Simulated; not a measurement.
**GeH₃NS: single points with varied inputs**

How do the results and run time of GeH₃NS respond when the settings are drawn wide?

Method: the settings change from run to run; program: unnamed code, Gaussian basis.

## Step 1: The relaxed structure

The geometry comes from an earlier relaxation with PBE0-D4 in a triple-zeta def2 set; it is a stationary point.

SMILES `[NH2][Ge][SH]`, 6 atoms, charge 0, spin multiplicity 1.

Atoms are counted from 1 here; the program's logs count them from 0.

Bond lengths: N1–Ge2 1.818 Å, N1–H4 1.008 Å, N1–H5 1.007 Å, Ge2–S3 2.255 Å, S3–H6 1.342 Å. Angles: Ge2–N1–H4 126.7°, Ge2–N1–H5 120.7°, H4–N1–H5 112.6°, N1–Ge2–S3 95.1°, Ge2–S3–H6 93.5°.

As a file:

```xyz
6
GeH3NS
N    -0.8719    0.2208   -0.8663
Ge    0.2217   -1.0623   -0.1872
S     1.1682    0.2785    1.3592
H    -0.9380    1.1796   -0.5621
H    -1.4994    0.0120   -1.6257
H     1.9616   -0.6926    1.8361
```

## Step 2: HF/def2-SVPD

Options: unrestricted orbitals, atoms shaken by 0.08 Å, high accuracy.

in.yaml reads:

```yaml
crystal:
  periodic: [false, false, false]
  atoms:
    - {symbol: N, position_ang: [-0.814016, 0.184213, -0.846474]}
    - {symbol: Ge, position_ang: [0.217114, -1.142760, -0.244841]}
    - {symbol: S, position_ang: [1.124821, 0.311209, 1.357659]}
    - {symbol: H, position_ang: [-0.945654, 1.071727, -0.633884]}
    - {symbol: H, position_ang: [-1.517222, 0.011501, -1.518778]}
    - {symbol: H, position_ang: [1.996166, -0.720260, 1.769400]}
basis:
  gaussian: {orbitals: def2-SVPD}
magnetization: {spin_polarized: true, initial_magnetization: 0}
hamiltonian: {xc: {name: HF}}
accuracy: high
```

The run is started by

```sh
$ dft run in.yaml --threads 4 --pin off --events-out ev --progress --plain --max-ram 10444MiB
```

The log of the run:

```text
Functional definition: HF
  name "HF"
  cite "Fock, Z. Phys. 61, 126 (1930) doi:10.1007/BF01340294"
  parent pbe
  exchange = exact_x
  correlation = 0
2134 factors; integrals over basis functions are off by at most 4.2e-9 eV
mean field evaluation 1: about -68806.6075 eV, gradient 2.3e1 eV
mean field evaluation 2: about -68806.6514 eV, gradient 2.3e1 eV
mean field evaluation 4: about -68809.4106 eV, gradient 1.9e0 eV
mean field evaluation 8: about -68809.4540 eV, gradient 9.0e-4 eV
mean field evaluation 16: about -68808.7784 eV, gradient 3.2e0 eV
mean field evaluation 32: about -68806.6081 eV, gradient 2.3e1 eV
mean field -68809.45398807 eV, -2528.7007933385 hartree, gradient 3.8e-8 eV, S^2 0.000000; 0 other end points of the search recorded, 0 dependent functions left out
reference -68809.45398807 eV, -2528.7007933385 hartree; 29, 29 occupied and 80, 80 virtual orbitals, 2134 factors
Total energy: -68809.45398807 eV, -2528.7007933385 hartree
```

It took 1.9 s on 4 threads of Arm Neoverse V2, shared host; peak memory 0.53 GiB.

⟨S²⟩ 0.000.

## Step 3: wB97X-V/cc-pVTZ

This run has high accuracy.

in.yaml reads:

```yaml
crystal:
  periodic: [false, false, false]
  atoms:
    - {symbol: N, position_ang: [-0.871871, 0.220777, -0.866337]}
    - {symbol: Ge, position_ang: [0.221710, -1.062323, -0.187215]}
    - {symbol: S, position_ang: [1.168178, 0.278512, 1.359173]}
    - {symbol: H, position_ang: [-0.938025, 1.179620, -0.562130]}
    - {symbol: H, position_ang: [-1.499411, 0.011984, -1.625684]}
    - {symbol: H, position_ang: [1.961618, -0.692569, 1.836093]}
basis:
  gaussian: {orbitals: cc-pVTZ}
hamiltonian: {xc: {name: wB97X-V}}
accuracy: high
```

The command is unchanged.

The log of the run:

```text
Functional definition: wB97X-V
  name "wB97X-V"
  cite "Mardirossian & Head-Gordon, Phys. Chem. Chem. Phys. 16, 9904 (2014) doi:10.1039/C3CP54374A"
  cite "Becke, J. Chem. Phys. 107, 8554 (1997) doi:10.1063/1.475007"
  cite "Vydrov & Van Voorhis, J. Chem. Phys. 133, 244103 (2010) doi:10.1063/1.3521275"
  parameter omega = 0.3/bohr
  parameter cx = 0.167
  parameter cx1 = 0.603
  parameter cx2 = 1.194
  parameter css0 = 0.556
  parameter css1 = -0.257
  parameter cos0 = 1.219
  parameter cos1 = -1.850
  parameter b = 6.0
  parameter c = 0.01
  exchange = spin_sum(e_x_unif_sr(omega)*poly(b97_u_x, 1 - cx, cx1, cx2)) + cx*exact_x_sr(omega) + exact_x_lr(omega)
  correlation = spin_sum(e_c_pw_same_spin*poly(b97_u_same, css0, css1))
      + integral(e_c_pw_opposite_spin*poly(b97_u_opposite, cos0, cos1)) + vv10(b, c)
2511 factors; integrals over basis functions are off by at most 4.3e-9 eV
386 factors; integrals over basis functions are off by at most 1.6e-9 eV
mean field evaluation 1: about -68883.4614 eV, gradient 5.1e1 eV
mean field evaluation 2: about -68881.6976 eV, gradient 5.8e1 eV
mean field evaluation 4: about -68888.3876 eV, gradient 1.6e0 eV
mean field evaluation 8: about -68888.4460 eV, gradient 1.6e-1 eV
mean field evaluation 16: about -68888.4461 eV, gradient 1.2e-4 eV
mean field -68888.44613871 eV, -2531.6037013315 hartree, gradient 3.3e-8 eV, S^2 0.000000; 0 other end points of the search recorded, 0 dependent functions left out
reference -68888.44613855 eV, -2531.6037013260 hartree; 29, 29 occupied and 120, 120 virtual orbitals, 2511 factors
Total energy: -68888.44613855 eV, -2531.6037013260 hartree
```

Wall time 18 s (4 threads of Arm Neoverse V2, shared host); peak memory 0.84 GiB.

## Step 4: CCSD/def2-mTZVPP

Set apart from the defaults: unrestricted orbitals, density fitting with cc-pVTZ-jkfit, relativity set to scalar, correlated electrons set to outside_noble_gas.

Edit in.yaml of step 3 so:

```diff
@@ -10,4 +10,5 @@
 basis:
-  gaussian: {orbitals: cc-pVTZ}
-hamiltonian: {xc: {name: wB97X-V}}
-accuracy: high
+  gaussian: {orbitals: def2-mTZVPP, fitting: {mean_field: cc-pVTZ-jkfit}}
+magnetization: {spin_polarized: true, initial_magnetization: 0}
+hamiltonian: {xc: {name: HF}, pseudopotentials: {relativity: scalar}}
+correlation: {method: ccsd, electrons: outside_noble_gas}
```

The command is unchanged.

The log of the run:

```text
Functional definition: HF
  name "HF"
  cite "Fock, Z. Phys. 61, 126 (1930) doi:10.1007/BF01340294"
  parent pbe
  exchange = exact_x
  correlation = 0
497 factors; integrals over basis functions are off by at most 1.6e-1 eV
mean field evaluation 1: about -69313.7335 eV, gradient 2.3e1 eV
mean field evaluation 2: about -69315.2828 eV, gradient 1.5e1 eV
mean field evaluation 4: about -69316.2221 eV, gradient 7.1e-1 eV
mean field evaluation 8: about -69313.7337 eV, gradient 2.3e1 eV
mean field evaluation 16: about -69316.2252 eV, gradient 2.3e-1 eV
mean field -69316.22713153 eV, -2547.3243628576 hartree, gradient 1.7e-6 eV, S^2 0.000000; 2 other end points of the search recorded, 0 dependent functions left out
20 core orbitals not correlated: weight in the atoms' cores, before any rotation towards them, 0.997 or more for the frozen orbitals, at most 0.002 for the correlated occupied ones
reference -69316.22713153 eV, -2547.3243628576 hartree; 9, 9 occupied and 73, 73 virtual orbitals, 497 factors
second order -11.58756732 eV of doubles, -0.00000000 eV of singles
cycle   1  -12.04240786 eV  change   -4.5e-1 eV  update   9.0e-2
cycle   2  -12.37492901 eV  change   -3.3e-1 eV  update   2.9e-2
cycle   3  -12.45699470 eV  change   -8.2e-2 eV  update   1.6e-2
cycle   4  -12.45206152 eV  change    4.9e-3 eV  update   4.6e-3
cycle   5  -12.45112902 eV  change    9.3e-4 eV  update   2.3e-3
cycle   6  -12.45076284 eV  change    3.7e-4 eV  update   7.5e-4
cycle   7  -12.45061723 eV  change    1.5e-4 eV  update   2.8e-4
cycle   8  -12.45070207 eV  change   -8.5e-5 eV  update   9.2e-5
cycle   9  -12.45070318 eV  change   -1.1e-6 eV  update   3.8e-5
cycle  10  -12.45069523 eV  change    8.0e-6 eV  update   1.5e-5
Total energy: -69328.67782676 eV, -2547.7819174677 hartree
Relativity: scalar
```

Run time: 2.2 s. Hardware: 4 threads of Arm Neoverse V2, shared host; peak memory 0.48 GiB.

⟨S²⟩ 0.000, T1 0.016.

## Step 5: SPW92/STO-3G

Set apart from the defaults: charge +1, multiplicity 2, the search for lower states set to off.

Edit in.yaml of step 4 so:

```diff
@@ -10,5 +10,6 @@
 basis:
-  gaussian: {orbitals: def2-mTZVPP, fitting: {mean_field: cc-pVTZ-jkfit}}
-magnetization: {spin_polarized: true, initial_magnetization: 0}
-hamiltonian: {xc: {name: HF}, pseudopotentials: {relativity: scalar}}
-correlation: {method: ccsd, electrons: outside_noble_gas}
+  gaussian: {orbitals: STO-3G}
+total_charge: 1
+magnetization: {spin_polarized: true, initial_magnetization: 1}
+hamiltonian: {xc: {name: SPW92}}
+scf: {lower_state_search: off}
```

The command is unchanged.

The log of the run:

```text
Functional definition: SPW92
  name "SPW92"
  cite "Dirac, Proc. Camb. Phil. Soc. 26, 376 (1930) doi:10.1017/S0305004100016108"
  cite "Slater, Phys. Rev. 81, 385 (1951) doi:10.1103/PhysRev.81.385"
  cite "Perdew & Wang, Phys. Rev. B 45, 13244 (1992) doi:10.1103/PhysRevB.45.13244"
  exchange = slater_x
  correlation = pw_c
these checks for a lower state are left out or cut short: stability, starts, cluster_reference, orbital_swaps, neighbouring_geometries, increment
381 factors; integrals over basis functions are off by at most 2.9e-5 eV
mean field evaluation 1: about -67722.6539 eV, gradient 2.1e2 eV
mean field evaluation 2: about -67837.4931 eV, gradient 6.8e1 eV
mean field evaluation 4: about -67060.4388 eV, gradient 3.2e2 eV
mean field evaluation 8: about -67870.6714 eV, gradient 6.7e1 eV
mean field evaluation 16: about -67952.2063 eV, gradient 5.5e-2 eV
mean field -67952.16454207 eV, -2497.1959872898 hartree, gradient 5.3e-6 eV, S^2 0.754125; 0 other end points of the search recorded, 0 dependent functions left out
reference -67952.16456258 eV, -2497.1959880433 hartree; 29, 28 occupied and 6, 7 virtual orbitals, 381 factors
Total energy: -67952.16456258 eV, -2497.1959880433 hartree
Checks for a lower state left out: stability, starts, cluster_reference, orbital_swaps, neighbouring_geometries, increment
```

It took 0.3 s on 4 threads of Arm Neoverse V2, shared host.

⟨S²⟩ 0.754.

## Step 6: HSE06/def2-TZVP

Options: density fitting with cc-pVTZ-jkfit, a grid of angular degree 47, D3(BJ) with three-body dispersion.

Edit in.yaml of step 5 so:

```diff
@@ -10,6 +10,4 @@
 basis:
-  gaussian: {orbitals: STO-3G}
-total_charge: 1
-magnetization: {spin_polarized: true, initial_magnetization: 1}
-hamiltonian: {xc: {name: SPW92}}
-scf: {lower_state_search: off}
+  gaussian: {orbitals: def2-TZVP, fitting: {mean_field: cc-pVTZ-jkfit}, final_grid: {core_spheres: 20, valence_spheres: 16, degree: 47}}
+hamiltonian: {xc: {name: HSE06}, dispersion: d3bjatm}
+output: {forces: true}
```

The command is unchanged.

The log of the run:

```text
Functional definition: HSE06
  name "HSE06"
  cite "Heyd, Scuseria & Ernzerhof, J. Chem. Phys. 118, 8207 (2003) doi:10.1063/1.1564060"
  cite "Krukau, Vydrov, Izmaylov & Scuseria, J. Chem. Phys. 125, 224106 (2006) doi:10.1063/1.2404663"
  cite "Heyd & Scuseria, J. Chem. Phys. 120, 7274 (2004) doi:10.1063/1.1668634"
  cite "Ernzerhof & Perdew, J. Chem. Phys. 109, 3313 (1998) doi:10.1063/1.476928"
  cite "Perdew, Burke & Ernzerhof, Phys. Rev. Lett. 77, 3865 (1996) doi:10.1103/PhysRevLett.77.3865"
  parent pbe
  parameter a = 0.25
  parameter omega = 0.11/bohr
  # The whole range is PBE's own exchange, as in plane waves. The composition of these papers is wPBEh.
  exchange = pbe_x - a*pbe_x_sr(omega) + a*exact_x_sr(omega)
  correlation = pbe_c
497 factors; integrals over basis functions are off by at most 4.8e-1 eV
497 factors; integrals over basis functions are off by at most 1.8e-7 eV
mean field evaluation 1: about -68874.0053 eV, gradient 6.4e1 eV
mean field evaluation 2: about -68837.9776 eV, gradient 1.2e2 eV
mean field evaluation 4: about -68881.6127 eV, gradient 8.8e0 eV
mean field evaluation 8: about -68881.8198 eV, gradient 1.6e-1 eV
mean field evaluation 16: about -68881.8198 eV, gradient 2.3e-5 eV
mean field -68881.81983230 eV, -2531.3601890625 hartree, gradient 2.3e-5 eV, S^2 0.000000; 0 other end points of the search recorded, 0 dependent functions left out
the calculation of the forces begins
reference -68881.81986340 eV, -2531.3601902056 hartree; 29, 29 occupied and 105, 105 virtual orbitals, 497 factors
Total energy: -68881.91660527 eV, -2531.3637454037 hartree
Atom 0 at    -0.871871     0.220777    -0.866337 Å, force    -0.004907     0.001249    -0.004354 eV/Å
Atom 1 at     0.221710    -1.062323    -0.187215 Å, force     0.001449    -0.021081    -0.007093 eV/Å
Atom 2 at     1.168178     0.278512     1.359173 Å, force     0.007696     0.013031     0.013520 eV/Å
Atom 3 at    -0.938025     1.179620    -0.562130 Å, force    -0.001313     0.011608     0.002704 eV/Å
Atom 4 at    -1.499411     0.011984    -1.625684 Å, force    -0.006755    -0.001762    -0.007824 eV/Å
Atom 5 at     1.961618    -0.692569     1.836093 Å, force     0.003829    -0.003045     0.003047 eV/Å
Dipole moment:    -0.199838    -0.057200    -0.237972 e Å
```

It took 1.4 s on 4 threads of Arm Neoverse V2, shared host; peak memory 0.29 GiB.

Largest force 0.022 eV/Å, dipole 1.52 D.

(Part 1 of 2 ends here.)
